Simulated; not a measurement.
# ZrMoC2 (R-3m): a series of runs

The runs below take ZrMoC2 through elastic constants, density of states, with PBEsol.

All numbers are computed with an electronic-structure code; they aren't measurements. Logs are shortened: lines on timing, memory, paths and dates and some standing lists are left out, and cuts for length are marked.

## Step 1: The structure

The structure is trigonal, space group R-3m (No. 166). The conventional cell has a = 3.201 Å, b = 3.201 Å, c = 15.757 Å, α = 90.00°, β = 90.00°, γ = 120.00°. Mo (site symmetry -3m) is surrounded by 6 C at 2.22 Å. Around Zr (site symmetry -3m) lie 6 C at 2.32 Å. Around C (site symmetry 3m) lie 3 Mo at 2.22 Å and 3 Zr at 2.32 Å.

The cell comes from a database or a generator and needn't be the stable form of this composition.

## Step 2: Elastic constants, PBEsol

File input.yaml:

```yaml
crystal:
  lattice:
    - [1.6007210473, 0.9241767275, 5.2523521677]
    - [-1.6007210473, 0.9241767275, 5.2523521677]
    - [0.0, -1.8483534551, 5.2523521677]
  atoms:
    - { symbol: Mo, position: [0.0, 0.0, 0.0] }
    - { symbol: Zr, position: [0.5, 0.5, 0.5] }
    - { symbol: C, position: [0.744359, 0.744359, 0.744359] }
    - { symbol: C, position: [0.255641, 0.255641, 0.255641] }
hamiltonian:
  xc: pbesol
  pseudopotentials: { kind: paw }
kpoints:
  mp_grid: { grid: [8, 8, 8] }
scf:
  occupations: { method: fermi_dirac, width: 0.05 }
output:
  forces: true
  stress: true
elastic:
  mode: relaxed_ion
  stencil: two_point
```

Potentials or basis: built-in PAW.

Run with:

```
$ dft run input.yaml --threads 2 --pin off --max-ram 5632MiB --backend cpu --events-out ev --progress --plain --runs-dir out
```

The program printed:

```text
Warning: RAYON_NUM_THREADS=2 ignored (pool sized by the plan → 2); use --threads N
Engine: dft, x86_64-unknown-linux-gnu
Pseudopotentials: kind: paw
Pseudopotential: Mo, paw, valence charge 14, recommended cutoff 420 eV (normal), Mo.paw
Pseudopotential: Zr, paw, valence charge 12, recommended cutoff 420 eV (normal), Zr.paw
Pseudopotential: C, paw, valence charge 4, recommended cutoff 420 eV (normal), C.paw
Functional definition: PBEsol
  exchange = pbesol_x
  correlation = pbesol_c
Crystal: 4 atoms, lattice volume = 46.620 Å³
Basis set: ecut = 420 eV, 923 PW (Γ), exchange–correlation on 80×80×80 points (8 copies of the dense FFT grid, shifted against one another)
Bands: 21, of which v1, the nominal top of the filled ones, is band 17 counted from 1 (16 counted from 0)
Symmetry: 12 space group operations
Space group: R-3m (ITA 166), of the structure as read, at distance tolerance 3.6e-5 Å
k-points: 65 of 512
Non-local potential: Mo, projectors of the file, l = 0: 3, l = 1: 2, l = 2: 2, l = 3: 1
Non-local potential: Zr, projectors of the file, l = 0: 3, l = 1: 2, l = 2: 2, l = 3: 2
Non-local potential: C, projectors of the file, l = 0: 2, l = 1: 2, l = 2: 1
PAW form: soft (Blöchl's): semilocal exchange-correlation on the pseudo side does not see the compensation charge
PAW frozen core: Mo, regenerated for the run's functional, and the local potential with it (the file was generated under x = pbe(κ = 0.804, μ = 0.2195149727645171), c = pbe(β = 0.06672455060314922))
PAW frozen core: Zr, regenerated for the run's functional, and the local potential with it (the file was generated under x = pbe(κ = 0.804, μ = 0.2195149727645171), c = pbe(β = 0.06672455060314922))
PAW frozen core: C, regenerated for the run's functional, and the local potential with it (the file was generated under x = pbe(κ = 0.804, μ = 0.2195149727645171), c = pbe(β = 0.06672455060314922))
PAW one-centre angular grid: Mo, 590 points (default); XC on 64 Gauss nodes
PAW one-centre angular grid: Zr, 590 points (default); XC on 64 Gauss nodes
PAW one-centre angular grid: C, 110 points (default); XC on 64 Gauss nodes
Initial density: superposition of atomic densities (neutral atoms: chi_scale 0, normalization atom), corrected by the library's trained network
Initial wavefunctions: pseudopotential atomic-orbital guess
Functional: x = pbesol(κ = 0.804, μ = 0.12345679012345678), c = pbesol(β = 0.046)
SCF iter   1: F=—  HF=-9521.387226 eV  |F-HF|=—  |Δ(HF+E_count)|=         —  Δρ=8.75e-3  dr2=3.12e-2  ethr=1.77e-3  ⟨swp⟩=5.3  Hψ=5787  notcnv=0
preconditioner: auto → Kerker (q_TF=auto, 2.588 Å⁻¹)  [metal: Δε(μ)=0.029 eV  Ē_g=7.072 eV  σ=0.050 eV  W_gap=0.14  n_scr=16 (ndim 8)  ℏωp=23.1 eV  f_vac=0.000  D(μ)=1.48/eV (n_scr^D=10)]
SCF iter   2: F=—  HF=-9521.381790 eV  |F-HF|=—  |Δ(HF+E_count)|=   5.44e-3  Δρ=4.21e-3  dr2=6.98e-3  ethr=9.18e-5  ⟨swp⟩=1.1  Hψ=1911  notcnv=0
SCF iter   3: F=—  HF=-9521.380114 eV  |F-HF|=—  |Δ(HF+E_count)|=   1.68e-3  Δρ=5.26e-4  dr2=8.58e-5  ethr=2.05e-5  ⟨swp⟩=2.0  Hψ=1949  notcnv=0
SCF iter   4: F=—  HF=-9521.380111 eV  |F-HF|=—  |Δ(HF+E_count)|=   2.79e-6  Δρ=7.93e-5  dr2=1.68e-6  ethr=2.52e-7  ⟨swp⟩=2.0  Hψ=2226  notcnv=0
SCF iter   5: F=—  HF=-9521.380112 eV  |F-HF|=—  |Δ(HF+E_count)|=   9.75e-7  Δρ=1.47e-5  dr2=1.02e-7  ethr=4.94e-9  ⟨swp⟩=2.1  Hψ=2352  notcnv=0
SCF iter   6: F=—  HF=-9521.380112 eV  |F-HF|=—  |Δ(HF+E_count)|=   1.64e-8  Δρ=3.68e-6  dr2=5.59e-9  ethr=3.01e-10  ⟨swp⟩=2.5  Hψ=2300  notcnv=0
SCF iter   7: F=—  HF=-9521.380112 eV  |F-HF|=—  |Δ(HF+E_count)|=  8.02e-10  Δρ=6.27e-7  dr2=1.91e-10  ethr=1.65e-11  ⟨swp⟩=2.7  Hψ=2206  notcnv=0
SCF iter   8: F=—  HF=-9521.380112 eV  |F-HF|=—  |Δ(HF+E_count)|=    0.00e0  Δρ=9.74e-8  dr2=7.73e-12  ethr=5.62e-13 (applied; sched 1.00e-12)  ⟨swp⟩=2.2  Hψ=1898  notcnv=0
SCF iter   9: F=—  HF=-9521.380112 eV  |F-HF|=—  |Δ(HF+E_count)|=  1.82e-12  Δρ=1.85e-8  dr2=3.44e-13  ethr=2.27e-14 (applied; sched 1.00e-12)  ⟨swp⟩=2.0  Hψ=1787  notcnv=0
SCF iter  10: F=-9521.380112 eV  HF=-9521.380112 eV  |F-HF|=1.82e-12  |Δ(HF+E_count)|=    0.00e0  Δρ=4.66e-9  dr2=1.26e-14  ethr=1.00e-12  ⟨swp⟩=4.0  Hψ=4821  notcnv=0
the search or the solves at the SCF's close seem to have found levels that the self-consistency loop had missed (the run counts 1). By its estimate they hold under 1e-12 electrons; where the run keeps them, the occupations were computed again with them
SCF 1 converged in 10 iterations: F = -9521.380112 eV  dr2 = 1.26e-14
relax step   1: F+E_penalty+E_count = -9521.38011179 eV  Δ(F+E_penalty+E_count) = +0.000e0 eV  max|allowed force component| = 4.958e-2 eV/Å  Δτ_max = 0.0000 Å  (10 SCF iters, accepted)
Initial density: handed on by an earlier stage of this run
Initial wavefunctions: pseudopotential atomic-orbital guess (no wavefunctions were taken with the density)
[... 328 lines left out ...]
iter 5 did not close the SCF: its close was put off for the readings that it lacked (scf_convergence_deferred on its scf_iter line)
SCF iter   5: F=-9521.380139 eV  HF=-9521.380139 eV  |F-HF|=1.82e-12  |Δ(HF+E_count)|=    0.00e0  Δρ=1.33e-8  dr2=1.30e-14  ethr=2.94e-16 (applied; sched 1.00e-12)  ⟨swp⟩=1.0  Hψ=3150  notcnv=0
iter 6 did not close the SCF: its close was put off for the readings that it lacked (scf_convergence_deferred on its scf_iter line)
SCF iter   6: F=-9521.380139 eV  HF=-9521.380139 eV  |F-HF|=1.82e-12  |Δ(HF+E_count)|=  1.82e-12  Δρ=1.05e-8  dr2=8.13e-15  ethr=2.94e-16 (applied; sched 1.00e-12)  ⟨swp⟩=1.0  Hψ=3150  notcnv=0
SCF iter   7: F=-9521.380139 eV  HF=-9521.380139 eV  |F-HF|=0.00e0  |Δ(HF+E_count)|=    0.00e0  Δρ=6.21e-9  dr2=2.79e-15  ethr=1.00e-12  ⟨swp⟩=1.3  Hψ=6966  notcnv=0
SCF 24 converged in 7 iterations: F = -9521.380139 eV  dr2 = 2.79e-15
SCF converged after 11 iterations
Free energy (F): -9521.380247 eV
Harris-Foulkes:  -9521.380247 eV  (|F-HF|=0.00e0)
Internal energy: -9521.368322 eV  (E = F + TS)
E sigma→0 (E₀):  -9521.374285 eV
Entropy (-TS):   -0.011924 eV (-2.981 meV/atom)
Fermi energy:    17.543519 eV
--- Per-component energies (eV) ---
  E_band       = -96.817434
  E_kinetic    = 949.984778
  E_local      = -1500.919407  (includes V_loc(G=0)·N_el)
  E_nonlocal   = 275.367946
  E_hartree    = 477.769903
  E_xc         = -440.193227
  E_vxc        = -540.056824  (∫ρ·V_xc dr)
  E_paw        = -6231.983678  (= ΣΔE_a)
  E_vpaw       = -236.733812  (= ΣTr[D̂ρ^β])
  E_aug_tail   = 0.000080  (compensation charges beyond the density's cutoff)
  E_ewald      = -3051.811938
  E_core_change = 0.417221  (= ΣΔE_core)
  E_smearing   = -0.011924  (= −TS)
  E_closure    = -0.000000  (closes the sum)
  Σ components = -9521.380247   (vs F -9521.380247, Δ=0.00e0)
--- Forces (eV/Å), atoms counted from 1 ---
  atom   1  Mo    -0.00000000     0.00000000     0.00000000
  atom   2  Zr     0.00000000    -0.00000000     0.00000000
  atom   3  C     -0.00000000    -0.00000000     0.00001407
  atom   4  C      0.00000000     0.00000000    -0.00001407
  max |Σ_I F_I| component: 2.31e-18 eV/Å
--- Stress (GPa, compression-positive) ---
       -9.658108       0.000000      -0.000000
        0.000000      -9.658108       0.000000
       -0.000000       0.000000      -9.872540
  P = ⅓ Tr σ = -9.7296 GPa (-97.296 kbar)
--- Band table (eV; the first three rows and the last of 65) ---
  k-point 0: bands = ["-44.2763", "-31.1841", "-18.3304", "-18.2630", "-18.2630", "-9.4942", "-8.9013", "-8.9013", "4.4787", "8.0855", "10.4538", "12.6067", "12.6067", "16.1958", "16.1958", "16.4607", "17.5431", "17.5431", "17.5505", "18.2092", "18.2092"]
  k-point 1: bands = ["-44.2711", "-31.1686", "-18.3203", "-18.3165", "-18.2754", "-9.4701", "-9.0429", "-8.9313", "4.8153", "7.7455", "10.8572", "12.8046", "12.8451", "15.0936", "15.6576", "15.7517", "16.4749", "17.6923", "18.1675", "18.9628", "19.5557"]
  k-point 2: bands = ["-44.2586", "-31.1308", "-18.4448", "-18.3051", "-18.2946", "-9.4132", "-9.3684", "-9.0030", "5.6515", "7.1952", "11.6777", "12.9633", "13.2512", "13.2928", "14.7346", "14.9449", "16.5615", "18.0618", "18.8666", "19.3888", "19.9178"]
  k-point 64: bands = ["-44.2763", "-31.1849", "-18.3206", "-18.2630", "-18.2630", "-9.5326", "-8.9019", "-8.9019", "5.5782", "6.2259", "12.8062", "13.2003", "13.2003", "13.7004", "14.9505", "14.9505", "16.7507", "16.7507", "18.4756", "19.2556", "19.3543"]
--- Elastic constants: 3 strain directions × 2 members + reference (group order 12) ---
  dense FFT box of the reference and of every strained cell: 40×40×40
  strains applied: 11, 33, 23; error gains: componentwise 1.00 (the most a stress slope's error grows in a printed constant), spectral 1.41 (1 for all six strains in a standard setting)
  reference relaxed by the batch: 3 steps; max|allowed force component| 4.96e-2 eV/Å at the deck's positions, 1.41e-5 at the last accepted step, 1.41e-5 by the solve of record
  largest displacement 2.7e-3 Å; the constants are those of the deck's cell at these positions:
  atoms:
    - { symbol: Mo, position: [-1.3761481051777366e-20, -1.3761481051777384e-20, -1.376148105137845e-20] }
    - { symbol: Zr, position: [0.49999999999999994, 0.49999999999999994, 0.4999999999999999] }
    - { symbol: C, position: [0.7445316752755617, 0.7445316752755617, 0.7445316752755617] }
    - { symbol: C, position: [0.2554683247244381, 0.2554683247244381, 0.2554683247244381] }
  C = ∂σ_k/∂η_j (tension-positive GPa; Voigt order 11 22 33 23 13 12):
       484.592    133.426    143.853     26.520      0.000      0.000
       133.426    484.592    143.853    -26.520      0.000      0.000
       143.674    143.674    482.120      0.000      0.000      0.000
        26.509    -26.509      0.000    198.118      0.000      0.000
        -0.000      0.000     -0.000     -0.000    198.118     26.509
        -0.000      0.000     -0.000     -0.000     26.520    175.583
  reference stress σ⁰ (GPa):      9.658      9.658      9.873     -0.000      0.000     -0.000
  C* (energy form; C + prestress term) asymmetry max|C*_kj − C*_jk| = 3.544e-2 GPa — a small one proves nothing (zero by symmetry where the batch's group is 432, −43m or m−3m); a large one is finite-difference/SCF noise where every solve meets its electron count
  moduli (Voigt/Reuss/Hill, GPa): K = 254.80/254.79/254.79   G = 183.05/179.30/181.18   E = 439.39   ν = 0.213
  mechanically stable: yes (min eigenvalue of sym C = 158.04 GPa)
  the stresses are not corrected for the forces that the relaxations left standing (`elastic.f_tol`)
  strain η (Voigt 11):  stress-route row diagonal C_11 = 484.59 GPa, energy-path curvature d²(F+E_count+ΔE)/dδ²/Ω₀ = 484.71 GPa
         δ    σ_11 (GPa)             F (eV)   n_scf  n_hpsi   n_pw
    -2.000e-3       8.6816       -9521.3855702       7   47315    930   relax 3 steps, max|allowed force component| 7.46e-6 eV/Å
     2.000e-3      10.6200       -9521.3743328       7   48900    930   relax 2 steps, max|allowed force component| 2.50e-5 eV/Å
  strain η (Voigt 33):  stress-route row diagonal C_33 = 482.12 GPa, energy-path curvature d²(F+E_count+ΔE)/dδ²/Ω₀ = 481.99 GPa
         δ    σ_33 (GPa)             F (eV)   n_scf  n_hpsi   n_pw
    -2.000e-3       8.9048       -9521.3857189       7   20410    930   relax 1 steps, max|allowed force component| 1.48e-5 eV/Å
     2.000e-3      10.8333       -9521.3742118       7   20470    933   relax 2 steps, max|allowed force component| 4.97e-7 eV/Å
  strain η (Voigt 23):  stress-route row diagonal C_44 = 198.12 GPa, energy-path curvature d²(F+E_count+ΔE)/dδ²/Ω₀ = 193.24 GPa
         δ    σ_23 (GPa)             F (eV)   n_scf  n_hpsi   n_pw
    -2.000e-3      -0.3956       -9521.3801414       7   47314    930   relax 3 steps, max|allowed force component| 2.72e-6 eV/Å
     2.000e-3       0.3969       -9521.3801392       7   47283    930   relax 3 steps, max|allowed force component| 1.62e-6 eV/Å
```

Run time: 66 s. Hardware: 2 threads of AMD EPYC 7R43 (Zen 3), shared host; peak memory 0.57 GiB.

What came out:

| Item | Value |
| --- | --- |
| Free energy | -9521.3802 eV |
| Pressure | -9.7 GPa |
| Band gap on the k mesh | none (metal or under the smearing width) |
| Voigt bulk modulus | 255 GPa |

Stress tensor (GPa, compression positive):
```
-9.66  0.00  0.00
 0.00 -9.66  0.00
 0.00  0.00 -9.87
```

Elastic tensor in Voigt notation (GPa, in the Cartesian axes of the cell as first typed):
```
485 133 144  27   0   0
133 485 144 -27   0   0
144 144 482   0   0   0
 27 -27   0 198   0   0
  0   0   0   0 198  27
  0   0   0   0  27 176
```

Caveat: the cell is more than 3 GPa from zero pressure, which shifts response properties; elastic constants of metals need much finer meshes, so these are rough; the PAW data sets come from PBE, with cores solved anew for the run's functional, which leaves a small shift of forces and pressure.

## Step 3: Density of states, PBEsol

input.yaml, as its differences from that of step 2:

```diff
@@ -17,2 +17,3 @@
   occupations: { method: fermi_dirac, width: 0.05 }
+  n_extra_bands: 10
 output:
@@ -20,4 +21,3 @@
   stress: true
-elastic:
-  mode: relaxed_ion
-  stencil: two_point
+  eigenvalues: true
+  dos: { projected: false, de: 0.05, nscf_kmesh: { grid: [12, 12, 12] } }
```

Potentials or basis: built-in PAW.

Run with:

```
$ dft run input.yaml --threads 2 --pin off --max-ram 5632MiB --backend cpu --events-out ev --progress --plain --runs-dir out
```

The program printed:

```text
Warning: RAYON_NUM_THREADS=2 ignored (pool sized by the plan → 2); use --threads N
basis.fft_grid_basis auto: the FFT boxes are laid along the combinations [[1, 0, -1], [0, 1, -1], [0, 0, 1]] of the cell's own vectors, 3.201, 3.201 and 5.568 Å long. The dense box has 24×24×40 points. Along the cell's own vectors, as sized, it would have 40×40×40, 2.78 times as many. Of the 12 symmetry operations that the crystal satisfies within crystal.symmetry.tolerance (time reversal apart; of a slab, those that keep its plane) the dense box along the cell's own vectors carries 12, and the one as laid loses 8 of those. basis.fft_grid_basis: typed keeps the cell's own vectors: state it where this run's energies or levels are differenced outside the engine with another run's, or held beside a run that keeps those vectors.
scf.n_extra_bands = 10 over 17 filled bands (N_el = 34.0): the run solves 27 bands
[... 8 set-up lines as earlier in the session ...]
Crystal: 4 atoms, lattice volume = 46.620 Å³
Basis set: ecut = 420 eV, 923 PW (Γ), FFT grids on a1−a3, a2−a3, a3, exchange–correlation on 48×48×80 points (8 copies of the dense FFT grid, shifted against one another)
Bands: 27, of which v1, the nominal top of the filled ones, is band 17 counted from 1 (16 counted from 0)
[... 2 set-up lines as earlier in the session ...]
k-points: 65 of 512
[... 13 set-up lines as earlier in the session ...]
SCF iter   1: F=—  HF=-9521.387635 eV  |F-HF|=—  |Δ(HF+E_count)|=         —  Δρ=8.80e-3  dr2=3.17e-2  ethr=1.77e-3  ⟨swp⟩=5.6  Hψ=7517  notcnv=0  defer=82
preconditioner: auto → Kerker (q_TF=auto, 2.588 Å⁻¹)  [metal: Δε(μ)=0.029 eV  Ē_g=9.732 eV  σ=0.050 eV  W_gap=0.14  n_scr=16 (ndim 8)  ℏωp=23.1 eV  f_vac=0.000  D(μ)=1.48/eV (n_scr^D=10)]
SCF iter   2: F=—  HF=-9521.382309 eV  |F-HF|=—  |Δ(HF+E_count)|=   5.33e-3  Δρ=4.67e-3  dr2=9.58e-3  ethr=9.33e-5  ⟨swp⟩=1.0  Hψ=2280  notcnv=0  defer=111
SCF iter   3: F=—  HF=-9521.380122 eV  |F-HF|=—  |Δ(HF+E_count)|=   2.19e-3  Δρ=4.51e-4  dr2=7.80e-5  ethr=2.82e-5  ⟨swp⟩=2.1  Hψ=2116  notcnv=0  defer=111
SCF iter   4: F=—  HF=-9521.380112 eV  |F-HF|=—  |Δ(HF+E_count)|=   9.98e-6  Δρ=6.81e-5  dr2=1.43e-6  ethr=2.30e-7  ⟨swp⟩=2.3  Hψ=2479  notcnv=0  defer=111
iter 5 did not close the SCF: its close was put off for the readings that it lacked (scf_convergence_deferred on its scf_iter line)
SCF iter   5: F=-9521.380112 eV  HF=-9521.380112 eV  |F-HF|=2.65e-8  |Δ(HF+E_count)|=   1.54e-7  Δρ=1.42e-5  dr2=8.67e-8  ethr=4.22e-9  ⟨swp⟩=2.2  Hψ=2536  notcnv=0  defer=111
SCF iter   6: F=-9521.380112 eV  HF=-9521.380112 eV  |F-HF|=1.27e-9  |Δ(HF+E_count)|=   1.62e-8  Δρ=2.97e-6  dr2=3.77e-9  ethr=2.55e-10  ⟨swp⟩=6.1  Hψ=6914  notcnv=0
SCF 1 converged in 6 iterations: F = -9521.380112 eV  dr2 = 3.77e-9
NSCF: frozen V_eff on 189 k-points
SCF converged after 6 iterations
Free energy (F): -9521.380112 eV
Harris-Foulkes:  -9521.380112 eV  (|F-HF|=1.27e-9)
Internal energy: -9521.368214 eV  (E = F + TS)
E sigma→0 (E₀):  -9521.374163 eV
Entropy (-TS):   -0.011898 eV (-2.974 meV/atom)
Fermi energy:    17.546753 eV
--- Per-component energies (eV) ---
  E_band       = -96.822882
  E_kinetic    = 949.988171
  E_local      = -1501.484652  (includes V_loc(G=0)·N_el)
  E_nonlocal   = 275.372392
  E_hartree    = 478.049381
  E_xc         = -440.194583
  E_vxc        = -540.058900  (∫ρ·V_xc dr)
  E_paw        = -6231.986589  (= ΣΔE_a)
  E_vpaw       = -236.738740  (= ΣTr[D̂ρ^β])
  E_aug_tail   = 0.000080  (compensation charges beyond the density's cutoff)
  E_ewald      = -3051.529635
  E_core_change = 0.417221  (= ΣΔE_core)
  E_smearing   = -0.011898  (= −TS)
  E_closure    = 0.000000  (closes the sum)
  Σ components = -9521.380112   (vs F -9521.380112, Δ=0.00e0)
--- Forces (eV/Å), atoms counted from 1 ---
  atom   1  Mo    -0.00000000    -0.00000000     0.00000000
  atom   2  Zr     0.00000000    -0.00000000    -0.00000000
  atom   3  C     -0.00000000    -0.00000000     0.04958646
  atom   4  C      0.00000000     0.00000000    -0.04958646
  max |Σ_I F_I| component: 6.94e-18 eV/Å
--- Stress (GPa, compression-positive) ---
       -9.644512       0.000000      -0.000000
        0.000000      -9.644512       0.000000
       -0.000000       0.000000      -9.872315
  P = ⅓ Tr σ = -9.7204 GPa (-97.204 kbar)
--- Band table (eV; the first three rows and the last of 65) ---
  k-point 0: bands = ["-44.2740", "-31.1873", "-18.3282", "-18.2618", "-18.2618", "-9.4960", "-8.9036", "-8.9036", "4.4759", "8.0865", "10.4540", "12.6006", "12.6006", "16.1968", "16.1968", "16.4650", "17.5444", "17.5444", "17.5522", "18.2160", "18.2160", "20.4100", "20.4100", "21.1641", "23.4038", "24.9433", "26.3160"]
  k-point 1: bands = ["-44.2688", "-31.1717", "-18.3181", "-18.3152", "-18.2741", "-9.4720", "-9.0450", "-8.9336", "4.8124", "7.7462", "10.8571", "12.7987", "12.8383", "15.0950", "15.6572", "15.7577", "16.4796", "17.6987", "18.1716", "18.9672", "19.5500", "20.4834", "20.8292", "20.9706", "24.3245", "25.6064", "25.7098"]
  k-point 2: bands = ["-44.2563", "-31.1340", "-18.4438", "-18.3039", "-18.2923", "-9.4151", "-9.3700", "-9.0052", "5.6487", "7.1952", "11.6770", "12.9587", "13.2458", "13.2922", "14.7418", "14.9451", "16.5678", "18.0674", "18.8680", "19.3884", "19.9233", "20.9640", "21.2966", "22.3223", "24.0090", "25.3166", "27.0796"]
  k-point 64: bands = ["-44.2740", "-31.1881", "-18.3183", "-18.2617", "-18.2617", "-9.5345", "-8.9042", "-8.9042", "5.5688", "6.2334", "12.8015", "13.1879", "13.1879", "13.7080", "14.9624", "14.9624", "16.7509", "16.7509", "18.4900", "19.2402", "19.3535", "19.3535", "22.4647", "22.4647", "23.3338", "23.3338", "26.0023"]
```

It took 3.6 s on 2 threads of AMD EPYC 7R43 (Zen 3), shared host; peak memory 0.45 GiB.

What came out:

| Item | Value |
| --- | --- |
| Free energy | -9521.3801 eV |
| Pressure | -9.7 GPa |
| Largest force | 0.050 eV/Å |
| Band gap on the k mesh | none (metal or under the smearing width) |
| Density of states at the Fermi level | 1.30 states/eV per cell |

Forces in eV/Å, atoms in the order of the input:
```
Mo   0.000  0.000  0.000
Zr   0.000  0.000  0.000
C    0.000  0.000  0.050
C    0.000  0.000 -0.050
```

States per cell in windows of 1 eV (zero at the Fermi level; states under -8 eV left out):
| from (eV) | total |
| --- | --- |
| -8.0 | 0.02 |
| -7.0 | 0.82 |
| -6.0 | 1.91 |
| -5.0 | 4.52 |
| -4.0 | 3.11 |
| -3.0 | 1.41 |
| -2.0 | 0.87 |
| -1.0 | 1.45 |
| 0.0 | 2.22 |
| 1.0 | 2.58 |
| 2.0 | 2.49 |
| 3.0 | 2.41 |
| 4.0 | 2.87 |
| 5.0 | 1.45 |
| 6.0 | 1.52 |
| 7.0 | 1.82 |

Caveat: the PAW data sets come from PBE, with cores solved anew for the run's functional, which leaves a small shift of forces and pressure.
